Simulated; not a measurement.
# LiZr3N2: from a guess to a relaxed structure

The task: take a trial cell of LiZr3N2 to zero force and stress.

Program: an electronic-structure code. Level of theory: DFT PBE, scalar-relativistic, plane waves, PAW. These are calculated values, not measurements.

## 1. Starting point

The structure is trigonal, space group R-3m (No. 166). The conventional cell has a = 4.970 Å, b = 4.970 Å, c = 12.251 Å, α = 90.00°, β = 90.00°, γ = 120.00°. Li (site symmetry -3m) is surrounded by 6 Zr at 2.50 Å and 6 N at 2.92 Å. Around Zr (site symmetry 2/m) lie 4 Zr at 2.49 Å and 2 Li at 2.50 Å and 6 N at 2.92 to 2.93 Å. N (site symmetry 3m) has 3 Li at 2.92 Å and 9 Zr at 2.92 to 2.93 Å in its first shell of neighbours.

Structure file:

```
Li Zr N
1.0
     2.48522    1.43484    4.08367
    -2.48522    1.43484    4.08367
     0.00000   -2.86968    4.08367
Li Zr N
1 3 2
Cartesian
  0.0000 0.0000 6.1255
  -1.2426 -0.7174 4.0837
  0.0000 1.4348 4.0837
  1.2426 -0.7174 4.0837
  0.0000 0.0000 1.5275
  0.0000 0.0000 10.7236
```

The cell is invented: species swapped into a database cell of Nd2Al3Ga (R-3m, No. 166), with N on the Nd sites, Zr on the Al sites and Li on the Ga sites. The dimensions are guesses.

## 2. The guess as it stands, on a coarse mesh

input.yaml reads:

```yaml
crystal:
  lattice:
    - [2.48521689, 1.43484064, 4.08367128]
    - [-2.48521689, 1.43484064, 4.08367128]
    - [0.0, -2.86968128, 4.08367128]
  atoms:
    - { symbol: Li, position: [0.5, 0.5, 0.5] }
    - { symbol: Zr, position: [0.0, 0.5, 0.5] }
    - { symbol: Zr, position: [0.5, 0.5, 0.0] }
    - { symbol: Zr, position: [0.5, 0.0, 0.5] }
    - { symbol: "N", position: [0.12468, 0.12468, 0.12468] }
    - { symbol: "N", position: [0.87532, 0.87532, 0.87532] }
basis:
  ecutwfc: 420
kpoints:
  mp_grid: { grid: [6, 6, 6] }
hamiltonian:
  xc: pbe
scf:
  occupations: { method: gaussian, width: 0.1 }
  lower_state_search: "off"
output:
  forces: true
  stress: true
  eigenvalues: true
```

The run is started by

```bash
> dft run input.yaml --threads 1 --pin off --max-ram 2560MiB --backend cpu --events-out ev --progress --plain --runs-dir out
```

Log (excerpt; [...] marks lines left out):

```text
[...]
SCF converged after 7 iterations
Free energy (F): -13515.126556 eV
[...]
E sigma→0 (E₀):  -13515.116459 eV
Entropy (-TS):   -0.020194 eV (-3.366 meV/atom)
Fermi energy:    12.766992 eV
[...]
--- Forces (eV/Å), atoms counted from 1 ---
  atom   1  Li     0.00000000     0.00000000     0.00000000
  atom   2  Zr     0.00000000    -0.00000000     0.00000000
  atom   3  Zr     0.00000000     0.00000000     0.00000000
  atom   4  Zr    -0.00000000     0.00000000     0.00000000
  atom   5  N      0.00000000     0.00000000    -0.83289992
  atom   6  N     -0.00000000    -0.00000000     0.83289992
[...]
--- Stress (GPa, compression-positive) ---
       20.096577       0.000000       0.000000
        0.000000      20.096577       0.000000
        0.000000       0.000000     -13.896260
  P = ⅓ Tr σ = 8.7656 GPa (87.656 kbar)
--- Band table (eV; the first three rows and the last of 32) ---
[...]
```

It took 10 s on 1 thread of Intel Xeon at 2.50GHz (Skylake/Cascade Lake), shared host; peak memory 0.42 GiB.

Read-out: pressure 8.8 GPa, largest force 0.83 eV/Å, gap on this mesh none (metal). A cheap, loose relaxation comes first.

[end of part 1 of 3]
